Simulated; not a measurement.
**BN: Y on a B site**

What does Y on a B site do to the electrons of BN (R3m host)? The defect is relaxed in a supercell and its densities are compared with the perfect crystal's.

Program: an electronic-structure code. Level of theory: DFT PBE, scalar-relativistic, plane waves, PAW. These are calculated values, not measurements.

### Step 1. The system as given

It takes space group R3m (No. 160, trigonal). Conventional cell: a = 2.502 Å, b = 2.502 Å, c = 10.119 Å, α = 90.00°, β = 90.00°, γ = 120.00°. B (site symmetry 3m) has 3 N at 1.44 Å in its first shell of neighbours. N (site symmetry 3m) has 3 B at 1.44 Å in its first shell of neighbours.

Structure file:

```xyz
64
Lattice="-5.0045 -2.8893 6.7459 5.0045 -2.8893 6.7459 0.0000 5.7787 6.7459" Properties=species:S:1:pos:R:3 pbc="T T T"
B    -2.5022   -1.4447   13.4884
B     2.5022    0.0000   10.1155
B     1.2511    2.1670   10.1155
B     0.0000    0.0000   10.1155
B     0.0000   -1.4447   13.4884
B     0.0000   -2.8893   16.8614
B     0.0000    1.4447    6.7426
B    -1.2511    0.7223   13.4884
B    -1.2511   -0.7223   16.8614
B     3.7534    0.7223   13.4884
B    -2.5022    1.4447   16.8614
B     2.5022    2.8893   13.4884
B     1.2511   -0.7223    6.7426
B     2.5022   -1.4447   13.4884
B    -2.5022    0.0000   10.1155
B     1.2511    0.7223   13.4884
B     1.2511   -0.7223   16.8614
B    -3.7534    0.7223   13.4884
B     0.0000    2.8893   13.4884
B     0.0000    1.4447   16.8614
B     0.0000    0.0000   20.2343
B     0.0000    4.3340   10.1155
B    -1.2511   -2.1670   10.1155
B    -1.2511   -3.6117   13.4884
B     3.7534   -2.1670   10.1155
B    -1.2511    2.1670   10.1155
B     2.5022    1.4447   16.8614
B    -2.5022    2.8893   13.4884
B     1.2511   -2.1670   10.1155
B     1.2511   -3.6117   13.4884
B    -3.7534   -2.1670   10.1155
B    -1.2511   -0.7223    6.7426
N    -2.5022   -1.4447    6.7401
N    -2.5022   -2.8893   10.1130
N    -3.7534   -0.7223   10.1130
N     0.0000    0.0000    3.3672
N     0.0000   -1.4447    6.7401
N     0.0000   -2.8893   10.1130
N     0.0000   -4.3340   13.4860
N    -1.2511    0.7223    6.7401
N    -1.2511   -0.7223   10.1130
N    -1.2511   -2.1670   13.4860
N    -2.5022    1.4447   10.1130
N    -2.5022    0.0000   13.4860
N    -3.7534    2.1670   13.4860
N     2.5022   -1.4447    6.7401
N     2.5022   -2.8893   10.1130
N     1.2511    0.7223    6.7401
N     1.2511   -0.7223   10.1130
N     1.2511   -2.1670   13.4860
N     0.0000    2.8893    6.7401
N     0.0000    1.4447   10.1130
N     0.0000    0.0000   13.4860
N     0.0000   -1.4447   16.8589
N    -1.2511    3.6117   10.1130
N    -1.2511    2.1670   13.4860
N    -1.2511    0.7223   16.8589
N     3.7534   -0.7223   10.1130
N     2.5022    1.4447   10.1130
N     2.5022    0.0000   13.4860
N     1.2511    3.6117   10.1130
N     1.2511    2.1670   13.4860
N     1.2511    0.7223   16.8589
N     3.7534    2.1670   13.4860
```

The runs take a perfect supercell of 64 atoms; the defect goes to fractional position (1.000, 0.500, 0.500).

### Step 2. The perfect supercell

Input file input.yaml:

```yaml
crystal:
  lattice:
    - [-5.004487, -2.889342, 6.745869]
    - [5.004487, -2.889342, 6.745869]
    - [0.0, 5.778684, 6.745869]
  atoms:
    - { symbol: B, position: [0.999836, 0.499836, 0.499836] }
    - { symbol: B, position: [0.249836, 0.749836, 0.499836] }
    - { symbol: B, position: [0.249836, 0.499836, 0.749836] }
    - { symbol: B, position: [0.499836, 0.499836, 0.499836] }
    - { symbol: B, position: [0.749836, 0.749836, 0.499836] }
    - { symbol: B, position: [0.999836, 0.999836, 0.499836] }
    - { symbol: B, position: [0.249836, 0.249836, 0.499836] }
    - { symbol: B, position: [0.749836, 0.499836, 0.749836] }
    - { symbol: B, position: [0.999836, 0.749836, 0.749836] }
    - { symbol: B, position: [0.249836, 0.999836, 0.749836] }
    - { symbol: B, position: [0.999836, 0.499836, 0.999836] }
    - { symbol: B, position: [0.249836, 0.749836, 0.999836] }
    - { symbol: B, position: [0.249836, 0.499836, 0.249836] }
    - { symbol: B, position: [0.499836, 0.999836, 0.499836] }
    - { symbol: B, position: [0.749836, 0.249836, 0.499836] }
    - { symbol: B, position: [0.499836, 0.749836, 0.749836] }
    - { symbol: B, position: [0.749836, 0.999836, 0.749836] }
    - { symbol: B, position: [0.999836, 0.249836, 0.749836] }
    - { symbol: B, position: [0.499836, 0.499836, 0.999836] }
    - { symbol: B, position: [0.749836, 0.749836, 0.999836] }
    - { symbol: B, position: [0.999836, 0.999836, 0.999836] }
    - { symbol: B, position: [0.249836, 0.249836, 0.999836] }
    - { symbol: B, position: [0.749836, 0.499836, 0.249836] }
    - { symbol: B, position: [0.999836, 0.749836, 0.249836] }
    - { symbol: B, position: [0.249836, 0.999836, 0.249836] }
    - { symbol: B, position: [0.499836, 0.249836, 0.749836] }
    - { symbol: B, position: [0.499836, 0.999836, 0.999836] }
    - { symbol: B, position: [0.749836, 0.249836, 0.999836] }
    - { symbol: B, position: [0.499836, 0.749836, 0.249836] }
    - { symbol: B, position: [0.749836, 0.999836, 0.249836] }
    - { symbol: B, position: [0.999836, 0.249836, 0.249836] }
    - { symbol: B, position: [0.499836, 0.249836, 0.249836] }
    - { symbol: "N", position: [0.666381, 0.166381, 0.166381] }
    - { symbol: "N", position: [0.916381, 0.416381, 0.166381] }
    - { symbol: "N", position: [0.916381, 0.166381, 0.416381] }
    - { symbol: "N", position: [0.166381, 0.166381, 0.166381] }
    - { symbol: "N", position: [0.416381, 0.416381, 0.166381] }
    - { symbol: "N", position: [0.666381, 0.666381, 0.166381] }
    - { symbol: "N", position: [0.916381, 0.916381, 0.166381] }
    - { symbol: "N", position: [0.416381, 0.166381, 0.416381] }
    - { symbol: "N", position: [0.666381, 0.416381, 0.416381] }
    - { symbol: "N", position: [0.916381, 0.666381, 0.416381] }
    - { symbol: "N", position: [0.666381, 0.166381, 0.666381] }
    - { symbol: "N", position: [0.916381, 0.416381, 0.666381] }
    - { symbol: "N", position: [0.916381, 0.166381, 0.916381] }
    - { symbol: "N", position: [0.166381, 0.666381, 0.166381] }
    - { symbol: "N", position: [0.416381, 0.916381, 0.166381] }
    - { symbol: "N", position: [0.166381, 0.416381, 0.416381] }
    - { symbol: "N", position: [0.416381, 0.666381, 0.416381] }
    - { symbol: "N", position: [0.666381, 0.916381, 0.416381] }
    - { symbol: "N", position: [0.166381, 0.166381, 0.666381] }
    - { symbol: "N", position: [0.416381, 0.416381, 0.666381] }
    - { symbol: "N", position: [0.666381, 0.666381, 0.666381] }
    - { symbol: "N", position: [0.916381, 0.916381, 0.666381] }
    - { symbol: "N", position: [0.416381, 0.166381, 0.916381] }
    - { symbol: "N", position: [0.666381, 0.416381, 0.916381] }
    - { symbol: "N", position: [0.916381, 0.666381, 0.916381] }
    - { symbol: "N", position: [0.166381, 0.916381, 0.416381] }
    - { symbol: "N", position: [0.166381, 0.666381, 0.666381] }
    - { symbol: "N", position: [0.416381, 0.916381, 0.666381] }
    - { symbol: "N", position: [0.166381, 0.416381, 0.916381] }
    - { symbol: "N", position: [0.416381, 0.666381, 0.916381] }
    - { symbol: "N", position: [0.666381, 0.916381, 0.916381] }
    - { symbol: "N", position: [0.166381, 0.916381, 0.916381] }
basis:
  ecutwfc: 420
  fft_grid_basis: typed
kpoints:
  mp_grid: { grid: [3, 3, 3] }
hamiltonian:
  xc: pbe
  pseudopotentials: { kind: paw }
scf:
  occupations: { method: gaussian, width: 0.05 }
output:
  forces: true
  stress: false
  eigenvalues: true
  bader: false
  write_density: true
  volumetric_format: npy
```

Started as:

```bash
$ dft run input.yaml --threads 4 --pin off --max-ram 10240MiB --backend cpu --events-out ev --progress --plain --runs-dir out
```

Standard output, cut to the lines that bear on the results:

```text
Warning: RAYON_NUM_THREADS=4 ignored (pool sized by the plan → 4); use --threads N
[...]
Pseudopotentials: kind: paw
Pseudopotential: B, paw, valence charge 3, recommended cutoff 420 eV (normal), B.paw
Pseudopotential: N, paw, valence charge 5, recommended cutoff 420 eV (normal), N.paw
Functional definition: PBE
[...]
Crystal: 64 atoms, lattice volume = 585.258 Å³
Basis set: ecut = 420 eV, 11429 PW (Γ), exchange–correlation on 120×120×120 points (8 copies of the dense FFT grid, shifted against one another)
Bands: 192, of which v1, the nominal top of the filled ones, is band 128 counted from 1 (127 counted from 0)
Symmetry: 192 space group operations
Space group: R3m (ITA 160), of the structure as read, at distance tolerance 8.4e-5 Å
[...]
SCF iter   6: F=-17357.064920 eV  HF=-17357.064920 eV  |F-HF|=4.39e-8  |Δ(HF+E_count)|=   6.11e-7  Δρ=2.23e-6  dr2=1.38e-8  ethr=3.91e-11  ⟨swp⟩=8.2  Hψ=3476  notcnv=0
[...]
SCF converged after 6 iterations
Free energy (F): -17357.064920 eV
[...]
E sigma→0 (E₀):  -17357.064920 eV
Fermi energy:    6.715662 eV
[...]
--- Forces (eV/Å), atoms counted from 1 ---
  atom   1  B     -0.00000000    -0.00000000    -0.00300745
  atom   2  B     -0.00000000    -0.00000000    -0.00300745
  atom   3  B     -0.00000000    -0.00000000    -0.00300745
  atom   4  B     -0.00000000    -0.00000000    -0.00300745
  atom   5  B     -0.00000000    -0.00000000    -0.00300745
  atom   6  B     -0.00000000    -0.00000000    -0.00300745
  atom   7  B     -0.00000000    -0.00000000    -0.00300745
  atom   8  B     -0.00000000    -0.00000000    -0.00300745
[...]
--- Band table (eV; the first three rows and the last of 6) ---
[...]
```

Wall time 25 s (4 threads of Arm Neoverse N1, shared host); peak memory 2.3 GiB.

### Step 3. Relaxing the defect cell

Atoms within 3.2 Å of the site are nudged at random by about 0.03 Å, and the nearest get small starting moments, so that symmetry and spin can break.

Edit input.yaml of step 2 so:

```diff
@@ -6,3 +6,3 @@
   atoms:
-    - { symbol: B, position: [0.999836, 0.499836, 0.499836] }
+    - { symbol: "Y", position: [0.9977206735, 0.4994329085, 0.5002949386], spin: 0.5 }
     - { symbol: B, position: [0.249836, 0.749836, 0.499836] }
@@ -10,6 +10,6 @@
     - { symbol: B, position: [0.499836, 0.499836, 0.499836] }
-    - { symbol: B, position: [0.749836, 0.749836, 0.499836] }
+    - { symbol: B, position: [0.754457014, 0.7548373727, 0.4955280276] }
     - { symbol: B, position: [0.999836, 0.999836, 0.499836] }
-    - { symbol: B, position: [0.249836, 0.249836, 0.499836] }
-    - { symbol: B, position: [0.749836, 0.499836, 0.749836] }
+    - { symbol: B, position: [0.2492854271, 0.2519415882, 0.5010333811] }
+    - { symbol: B, position: [0.7471595025, 0.5009922483, 0.7511327613] }
     - { symbol: B, position: [0.999836, 0.749836, 0.749836] }
@@ -18,3 +18,3 @@
     - { symbol: B, position: [0.249836, 0.749836, 0.999836] }
-    - { symbol: B, position: [0.249836, 0.499836, 0.249836] }
+    - { symbol: B, position: [0.2524838959, 0.4969282345, 0.2476260726] }
     - { symbol: B, position: [0.499836, 0.999836, 0.499836] }
@@ -23,3 +23,3 @@
     - { symbol: B, position: [0.749836, 0.999836, 0.749836] }
-    - { symbol: B, position: [0.999836, 0.249836, 0.749836] }
+    - { symbol: B, position: [1.0030968232, 0.2534582239, 0.744009839] }
     - { symbol: B, position: [0.499836, 0.499836, 0.999836] }
@@ -29,3 +29,3 @@
     - { symbol: B, position: [0.749836, 0.499836, 0.249836] }
-    - { symbol: B, position: [0.999836, 0.749836, 0.249836] }
+    - { symbol: B, position: [1.0020940347, 0.7402953099, 0.2599963724] }
     - { symbol: B, position: [0.249836, 0.999836, 0.249836] }
@@ -47,14 +47,14 @@
     - { symbol: "N", position: [0.666381, 0.416381, 0.416381] }
-    - { symbol: "N", position: [0.916381, 0.666381, 0.416381] }
+    - { symbol: "N", position: [0.9101352729, 0.6671645215, 0.4196257955], spin: 0.5 }
     - { symbol: "N", position: [0.666381, 0.166381, 0.666381] }
-    - { symbol: "N", position: [0.916381, 0.416381, 0.666381] }
+    - { symbol: "N", position: [0.9148071062, 0.4130426719, 0.6617453533], spin: 0.5 }
     - { symbol: "N", position: [0.916381, 0.166381, 0.916381] }
-    - { symbol: "N", position: [0.166381, 0.666381, 0.166381] }
+    - { symbol: "N", position: [0.1671361534, 0.6669829257, 0.167783194] }
     - { symbol: "N", position: [0.416381, 0.916381, 0.166381] }
-    - { symbol: "N", position: [0.166381, 0.416381, 0.416381] }
+    - { symbol: "N", position: [0.1648317461, 0.4196592221, 0.4165159332], spin: 0.5 }
     - { symbol: "N", position: [0.416381, 0.666381, 0.416381] }
     - { symbol: "N", position: [0.666381, 0.916381, 0.416381] }
-    - { symbol: "N", position: [0.166381, 0.166381, 0.666381] }
+    - { symbol: "N", position: [0.1655157453, 0.164591463, 0.6653183914] }
     - { symbol: "N", position: [0.416381, 0.416381, 0.666381] }
-    - { symbol: "N", position: [0.666381, 0.666381, 0.666381] }
+    - { symbol: "N", position: [0.6691586288, 0.6636042857, 0.6660697062] }
     - { symbol: "N", position: [0.916381, 0.916381, 0.666381] }
@@ -70,2 +70,4 @@
     - { symbol: "N", position: [0.166381, 0.916381, 0.916381] }
+magnetization:
+  spin_polarized: true
 basis:
@@ -83,5 +85,10 @@
   stress: false
-  eigenvalues: true
+  eigenvalues: false
   bader: false
-  write_density: true
+  write_density: false
   volumetric_format: npy
+  populations: true
+relax:
+  adjacent_minimum: "off"
+  max_steps: 30
+  f_tol: 0.05
```

Started as:

```bash
$ dft run input.yaml --threads 4 --pin off --max-ram 10240MiB --backend cpu --events-out ev --progress --plain --runs-dir out
```

Standard output:

```text
settings of this run that can trade accuracy for cost: output.eigenvalues: false. Do not mix this run's numbers with those of runs without the same settings; the input reference describes each key
Warning: RAYON_NUM_THREADS=4 ignored (pool sized by the plan → 4); use --threads N
Engine: dft, aarch64-unknown-linux-gnu
[... 1 set-up line as earlier in the session ...]
Pseudopotential: Y, paw, valence charge 11, recommended cutoff 420 eV (normal), Y.paw
[... 3 set-up lines as earlier in the session ...]
  parameter kappa = 0.804
  parameter beta = 0.06672455060314922
  exchange = pbe_x(kappa = kappa, mu = beta*pi^2/3)
  correlation = pbe_c(beta = beta)
Crystal: 64 atoms, lattice volume = 585.258 Å³
Basis set: ecut = 420 eV, 11429 PW (Γ), exchange–correlation on 120×120×120 points (8 copies of the dense FFT grid, shifted against one another)
Bands: 197, of which v1, the nominal top of the filled ones, is band 132 counted from 1 (131 counted from 0)
Symmetry: 1 space group operations
Space group: P1 (ITA 1), of the structure as read, at distance tolerance 8.4e-5 Å
Magnetic group: BNS 1.1 (UNI 1), of the structure as read, at distance tolerance 8.4e-5 Å
k-points: 14 of 27 (time reversal used)
Non-local potential: Y, projectors of the file, l = 0: 3, l = 1: 2, l = 2: 2, l = 3: 1
Non-local potential: B, projectors of the file, l = 0: 2, l = 1: 2, l = 2: 1
Non-local potential: N, projectors of the file, l = 0: 2, l = 1: 2, l = 2: 1
PAW form: soft (Blöchl's): semilocal exchange-correlation on the pseudo side does not see the compensation charge
PAW one-centre angular grid: Y, 590 points (default); XC on 64 Gauss nodes
PAW one-centre angular grid: B, 110 points (default); XC on 64 Gauss nodes
PAW one-centre angular grid: N, 110 points (default); XC on 64 Gauss nodes
Initial density: superposition of atomic densities (chi_scale 0.1, normalization cell, long waves kept (reshape's long-wave potential 0.22 eV rms))
Starting moments: Σ|m| = 2 μB on 4 of 64 sites
Initial wavefunctions: pseudopotential atomic-orbital guess
Functional: x = pbe(κ = 0.804, μ = 0.2195149727645171), c = pbe(β = 0.06672455060314922)
SCF iter   1: F=—  HF=-20996.688392 eV  |F-HF|=—  |Δ(HF+E_count)|=         —  Δρ=7.71e-2 (↑7.19e-2 ↓7.71e-2)  dr2=1.36e2  dr2_m=3.95e-1  M=0.000 μB ∫|m|=0.325 μB  β_m=0.30  ethr=3.10e-3  ⟨swp⟩=6.0  Hψ=26124  notcnv=0  defer=1136
Mixer restart at iter 1: flushing history
preconditioner: auto → Resta (q_TF=auto, 2.389 Å⁻¹)  ε∞=3.2  [insulator: Δε(μ)=1.501 eV  Ē_g=16.433 eV  σ=0.050 eV  W_gap=1.00  n_scr=142 (ndim 8)  ℏωp=24.6 eV  f_vac=0.000  D(μ)=0.00/eV (n_scr^D=0)  ε∞_Penn≈3.2]
spin=Collinear: Resta preconditioning applied to the charge; magnetization (m = ρ↑ − ρ↓) channel mixes plain (no charge-response kernel on spin).
SCF iter   2: F=—  HF=-20998.234518 eV  |F-HF|=—  |Δ(HF+E_count)|=    1.55e0  Δρ=4.74e-2 (↑4.28e-2 ↓4.74e-2)  dr2=5.39e1  dr2_m=2.13e-1  M=0.000 μB ∫|m|=0.247 μB  β_m=0.51  ethr=3.10e-3  ⟨swp⟩=3.0  Hψ=10264  notcnv=0  defer=1688
SCF iter   3: F=—  HF=-21012.793973 eV  |F-HF|=—  |Δ(HF+E_count)|=    1.46e1  Δρ=1.28e-2 (↑1.22e-2 ↓1.28e-2)  dr2=4.37e0  dr2_m=1.74e-2  M=0.000 μB ∫|m|=0.114 μB  β_m=0.62  ethr=3.10e-3  ⟨swp⟩=3.6  Hψ=9813  notcnv=0  defer=1689
SCF iter   4: F=—  HF=-21012.846090 eV  |F-HF|=—  |Δ(HF+E_count)|=   5.21e-2  Δρ=3.74e-3 (↑3.74e-3 ↓3.60e-3)  dr2=3.08e-1  dr2_m=5.53e-4  M=0.000 μB ∫|m|=0.041 μB  β_m=0.79  ethr=1.65e-3  ⟨swp⟩=3.7  Hψ=9258  notcnv=0  defer=1650
SCF iter   5: F=—  HF=-21012.891475 eV  |F-HF|=—  |Δ(HF+E_count)|=   4.54e-2  Δρ=1.23e-3 (↑1.23e-3 ↓1.21e-3)  dr2=4.59e-2  dr2_m=1.51e-5  M=-0.004 μB ∫|m|=0.009 μB  β_m=0.78  ethr=1.17e-4  ⟨swp⟩=3.3  Hψ=10276  notcnv=0  defer=1646
[... 153 lines left out ...]
    - { symbol: N, position: [0.6765483072878548, 0.41009126836831356, 0.4101685036568217] }
    - { symbol: N, position: [0.8831275393586462, 0.667665338519818, 0.39479151235086324] }
    - { symbol: N, position: [0.6763285496585183, 0.1591418351431026, 0.6597064352809099] }
    - { symbol: N, position: [0.8824665888033938, 0.3941304412950403, 0.6669983398221135] }
    - { symbol: N, position: [0.8983460464827779, 0.1608237458140982, 0.9165748471543056] }
    - { symbol: N, position: [0.156638037806327, 0.6716752488109741, 0.17177687755124024] }
    - { symbol: N, position: [0.4259791565030864, 0.9094683421913177, 0.15953163953284882] }
    - { symbol: N, position: [0.18902122041059372, 0.4326072957113259, 0.4326476530648699] }
    - { symbol: N, position: [0.4335548551267552, 0.6664284081732899, 0.4160542027613195] }
    - { symbol: N, position: [0.6418379919772503, 0.9141454290032862, 0.40878360064375574] }
    - { symbol: N, position: [0.15630833186737403, 0.1715902099564638, 0.6713911947323379] }
    - { symbol: N, position: [0.43355789567142955, 0.4159518519366119, 0.6664979900914123] }
    - { symbol: N, position: [0.6497657005504708, 0.6606996246198441, 0.660743711608153] }
    - { symbol: N, position: [0.9346170056648537, 0.9169725129414592, 0.6677199259715494] }
    - { symbol: N, position: [0.42593606361141023, 0.1594026520120096, 0.909513845473771] }
    - { symbol: N, position: [0.641713610783087, 0.4086731645593408, 0.9140318711574396] }
    - { symbol: N, position: [0.9346737469724632, 0.6676786634812379, 0.9171016733033561] }
    - { symbol: N, position: [0.1831488614539774, 0.9157965320661801, 0.41638246026330933] }
    - { symbol: N, position: [0.19311513269699365, 0.6758526241674703, 0.6759405870659694] }
    - { symbol: N, position: [0.40632774633848845, 0.9194210086636104, 0.6698878075128512] }
    - { symbol: N, position: [0.18316774961627585, 0.4163139610259897, 0.9158945620137942] }
    - { symbol: N, position: [0.4063627417871427, 0.6699153549664527, 0.9194142140781612] }
    - { symbol: N, position: [0.6767619889407622, 0.9099724914390537, 0.910075530524138] }
    - { symbol: N, position: [0.15534133007775996, 0.918957476621548, 0.9189271980057876] }
--- Löwdin populations: 64 sites ---
  site symbol       q [e]    m [muB]
     0      Y      9.9101    -0.0000
     1      B      2.6407    -0.0000
     2      B      2.6412    -0.0000
     3      B      2.5960    -0.0000
     4      B      2.6842     0.0000
     5      B      2.6133     0.0000
     6      B      2.6394     0.0000
     7      B      2.6847     0.0000
     8      B      2.6779     0.0000
     9      B      2.6288     0.0000
    10      B      2.6136    -0.0000
    11      B      2.6288    -0.0000
    12      B      2.6392    -0.0000
    13      B      2.6260    -0.0000
    14      B      2.5794     0.0000
    15      B      2.6264     0.0000
    16      B      2.6007     0.0000
    17      B      2.6704     0.0000
    18      B      2.6260     0.0000
    19      B      2.6007     0.0000
    20      B      2.6281     0.0000
    21      B      2.5914    -0.0000
    22      B      2.5795    -0.0000
    23      B      2.6696    -0.0000
    24      B      2.5913    -0.0000
    25      B      2.5956    -0.0000
    26      B      2.5957    -0.0000
    27      B      2.6155     0.0000
    28      B      2.5955    -0.0000
    29      B      2.6153    -0.0000
    30      B      2.5830     0.0000
    31      B      2.6118    -0.0000
    32      N      5.3327    -0.0000
    33      N      5.3299     0.0000
    34      N      5.3298    -0.0000
    35      N      5.3314     0.0000
    36      N      5.3376     0.0000
    37      N      5.3302    -0.0000
    38      N      5.3363     0.0000
    39      N      5.3376     0.0000
    40      N      5.3273     0.0000
    41      N      5.4129    -0.0000
    42      N      5.3301    -0.0000
    43      N      5.4134     0.0000
    44      N      5.3364    -0.0000
    45      N      5.3528     0.0000
    46      N      5.3298     0.0000
    47      N      5.4442    -0.0000
    48      N      5.3270     0.0000
    49      N      5.3358    -0.0000
    50      N      5.3528    -0.0000
    51      N      5.3270     0.0000
    52      N      5.3489    -0.0000
    53      N      5.3337    -0.0000
    54      N      5.3298     0.0000
    55      N      5.3359    -0.0000
    56      N      5.3339    -0.0000
    57      N      5.3307     0.0000
    58      N      5.3350     0.0000
    59      N      5.3402    -0.0000
    60      N      5.3308     0.0000
    61      N      5.3402    -0.0000
    62      N      5.3316    -0.0000
    63      N      5.3399     0.0000
  spilling = 0.006874 (of n_electrons = 264.000000)
settings of this run that can trade accuracy for cost: output.eigenvalues: false. Do not mix this run's numbers with those of runs without the same settings; the input reference describes each key
```

Run time: 58 min. Hardware: 4 threads of Arm Neoverse N1, shared host; peak memory 3.9 GiB.

| step | energy from step 1 (eV) | largest force component (eV/Å) |
| --- | --- | --- |
| 1 | 0.000 | 44.134 |
| 2 | -18.118 | 21.440 |
| 3 | -25.643 | 4.209 |
| 4 | -27.051 | 4.354 |
| 5 | -28.269 | 5.196 |
| 6 | -29.595 | 3.957 |
| 7 | -31.236 | 2.786 |
| 8 | -32.612 | 1.322 |
| 9 | -33.153 | 1.819 |
| 10 | -33.289 | 0.493 |
| 11 | -33.312 | 0.309 |
| 12 | -33.340 | 0.203 |
| 13 | -33.348 | 0.220 |
| 14 | -33.355 | 0.167 |
| 15 | -33.357 | 0.078 |
| 16 | -33.357 | 0.037 |

[end of part 1 of 3]
